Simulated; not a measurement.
# Molecular dynamics of H15O8, charge -1

The input (input.yaml):

```yaml
accuracy: low
crystal:
  lattice:
    - [4.742395, 0.0, 0.0]
    - [0.0, 4.742395, 0.0]
    - [0.0, 0.0, 6.885598]
  atoms:
    - { symbol: H, position: [0.1686713, 0.0, 0.6795159] }
    - { symbol: H, position: [0.5, 0.1686713, 0.4295159] }
    - { symbol: H, position: [0.5, 0.8313287, 0.4295159] }
    - { symbol: H, position: [0.3313287, 0.5, 0.1795159] }
    - { symbol: H, position: [0.3313287, 0.0, 0.0704841] }
    - { symbol: H, position: [0.5, 0.3313287, 0.8204841] }
    - { symbol: H, position: [0.0, 0.1686713, 0.3204841] }
    - { symbol: H, position: [0.6686713, 0.0, 0.0704841] }
    - { symbol: O, position: [0.0, 0.0, 0.7669639] }
    - { symbol: O, position: [0.0, 0.5, 0.0169639] }
    - { symbol: O, position: [0.0, 0.5, 0.4830361] }
    - { symbol: O, position: [0.0, 0.0, 0.2330361] }
    - { symbol: H, position: [0.6686713, 0.5, 0.1795159] }
    - { symbol: H, position: [0.0, 0.6686713, 0.9295159] }
    - { symbol: H, position: [0.0, 0.3313287, 0.9295159] }
    - { symbol: H, position: [0.8313287, 0.0, 0.6795159] }
    - { symbol: H, position: [0.8313287, 0.5, 0.5704841] }
    - { symbol: H, position: [0.5, 0.6686713, 0.8204841] }
    - { symbol: H, position: [0.1686713, 0.5, 0.5704841] }
    - { symbol: O, position: [0.5, 0.5, 0.2669639] }
    - { symbol: O, position: [0.5, 0.0, 0.5169639] }
    - { symbol: O, position: [0.5, 0.0, 0.9830361] }
    - { symbol: O, position: [0.5, 0.5, 0.7330361] }
total_charge: -1
basis:
  ecutwfc: 250.0
kpoints:
  mp_grid: { grid: [2, 2, 1] }
hamiltonian:
  xc: pbe
scf:
  occupations: { method: fermi_dirac, width: 0.05 }
  lower_state_search: "off"
  max_iter: 57
md:
  timestep: 0.5
  n_steps: 200
  ensemble: nvt_nose_hoover
  temperature: 1500.0
  initial_velocities: maxwell_boltzmann
  seed: 161862
  nose_hoover: { tau: 50.0, chain_length: 3 }
```

Launched with:

```bash
$ dft run input.yaml --threads 1 --pin off --max-ram 3072MiB --backend cpu --events-out ev --progress --plain --runs-dir out
```

It starts from an unrelaxed structure (largest force component 1.80 eV/Å).

Output, in part (step lines):

```
md step     0: t =     0.00 fs  T =  1500.0 K  F+E_penalty+E_count = -4760.72479711 eV  E_kin = 4.265580 eV  conserved = -4756.45921715 eV  (8 SCF iters)
md step     1: t =     0.50 fs  T =  1457.6 K  F+E_penalty+E_count = -4760.60172658 eV  E_kin = 4.144866 eV  conserved = -4756.45686366 eV  (7 SCF iters)
md step     2: t =     1.00 fs  T =  1361.2 K  F+E_penalty+E_count = -4760.32364972 eV  E_kin = 3.870852 eV  conserved = -4756.45282983 eV  (7 SCF iters)
md step     3: t =     1.50 fs  T =  1235.1 K  F+E_penalty+E_count = -4759.95796043 eV  E_kin = 3.512192 eV  conserved = -4756.44589557 eV  (6 SCF iters)
md step     4: t =     2.00 fs  T =  1116.8 K  F+E_penalty+E_count = -4759.61384278 eV  E_kin = 3.176003 eV  conserved = -4756.43817086 eV  (6 SCF iters)
md step     5: t =     2.50 fs  T =  1045.3 K  F+E_penalty+E_count = -4759.40686505 eV  E_kin = 2.972531 eV  conserved = -4756.43500717 eV  (5 SCF iters)
md step     6: t =     3.00 fs  T =  1036.2 K  F+E_penalty+E_count = -4759.38399727 eV  E_kin = 2.946713 eV  conserved = -4756.43846517 eV  (5 SCF iters)
md step     7: t =     3.50 fs  T =  1073.3 K  F+E_penalty+E_count = -4759.49506255 eV  E_kin = 3.052252 eV  conserved = -4756.44469037 eV  (4 SCF iters)
[... lines left out ...]
md step   200: t =   100.00 fs  T =  1225.8 K  F+E_penalty+E_count = -4757.85067636 eV  E_kin = 3.485923 eV  conserved = -4756.44465601 eV  (8 SCF iters)
```

The steps, from the saved trajectory:

| time (fs) | T (K) | potential energy less start (eV) | conserved less start (meV/atom) |
| --- | --- | --- | --- |
| 0.0 | 1500 | 0.000 | 0.00 |
| 3.0 | 1036 | 1.341 | 0.90 |
| 6.0 | 1111 | 1.120 | 0.29 |
| 9.0 | 972 | 1.531 | 0.43 |
| 12.0 | 747 | 2.201 | 0.94 |
| 15.0 | 946 | 1.641 | 0.21 |
| 18.0 | 763 | 2.209 | 0.85 |
| 21.0 | 1029 | 1.486 | 0.31 |
| 24.0 | 975 | 1.691 | 0.32 |
| 27.0 | 840 | 2.151 | 0.99 |
| 30.0 | 1039 | 1.640 | 0.26 |
| 33.0 | 785 | 2.441 | 0.75 |
| 36.0 | 718 | 2.709 | 0.93 |
| 39.0 | 1018 | 1.921 | 0.37 |
| 42.0 | 836 | 2.553 | 1.09 |
| 45.0 | 942 | 2.335 | 0.45 |
| 48.0 | 921 | 2.479 | 0.53 |
| 51.0 | 877 | 2.713 | 0.90 |
| 54.0 | 996 | 2.452 | 0.43 |
| 57.0 | 727 | 3.310 | 1.16 |
| 60.0 | 1061 | 2.432 | 0.73 |
| 63.0 | 1166 | 2.216 | 0.56 |
| 66.0 | 965 | 2.873 | 0.75 |
| 69.0 | 1025 | 2.757 | 0.49 |
| 72.0 | 1072 | 2.696 | 0.74 |
| 75.0 | 1043 | 2.849 | 0.86 |
| 78.0 | 949 | 3.174 | 0.86 |
| 81.0 | 990 | 3.118 | 0.91 |
| 84.0 | 1013 | 3.113 | 0.92 |
| 87.0 | 943 | 3.375 | 1.07 |
| 90.0 | 1167 | 2.797 | 0.85 |
| 93.0 | 1281 | 2.554 | 0.83 |
| 96.0 | 1226 | 2.777 | 0.58 |
| 99.0 | 1142 | 3.095 | 0.94 |

All steps were run. The conserved energy stayed within 1.2 meV per atom of its start (net change 0.63 meV per atom), so the integration is sound. The mean temperature of the second half is 31 % below the set value. A run of 0.1 ps of so small a system gives no equilibrium averages. The plane-wave cutoff is below what these datasets need, so energies and pressures aren't converged. Limits of this set-up: coarse k mesh, low accuracy level, charged cell in a uniform background, uncorrected.

Mean squared displacements from the first frame to the last, about the centre of mass: H 1.80 Å², O 0.39 Å².

Last frame:

```xyz
23
Lattice="4.7424 0.0000 0.0000 0.0000 4.7424 0.0000 0.0000 0.0000 6.8856" Properties=species:S:1:pos:R:3
H 0.327 0.348 6.016
H 2.514 1.024 2.576
H 1.246 4.987 2.152
H 1.237 3.443 1.493
H 3.071 0.337 0.175
H 2.968 1.933 5.344
H -0.468 0.280 2.401
H 3.566 -1.162 0.435
O 0.769 0.041 5.301
O -0.199 2.254 -0.260
O -0.317 2.364 3.867
O 0.105 0.142 1.585
H 2.531 2.862 1.875
H 0.646 2.170 6.168
H 0.016 2.112 7.554
H 6.130 0.700 5.004
H 5.448 2.413 3.927
H 1.844 3.264 5.830
H -0.739 3.192 4.151
O 1.616 2.620 1.668
O 2.336 0.171 3.008
O 2.952 -0.585 6.758
O 2.104 2.264 5.474
```

Run time: 5.4 min on 1 thread of AMD EPYC 7571 (shared host), peak memory 0.37 GiB.
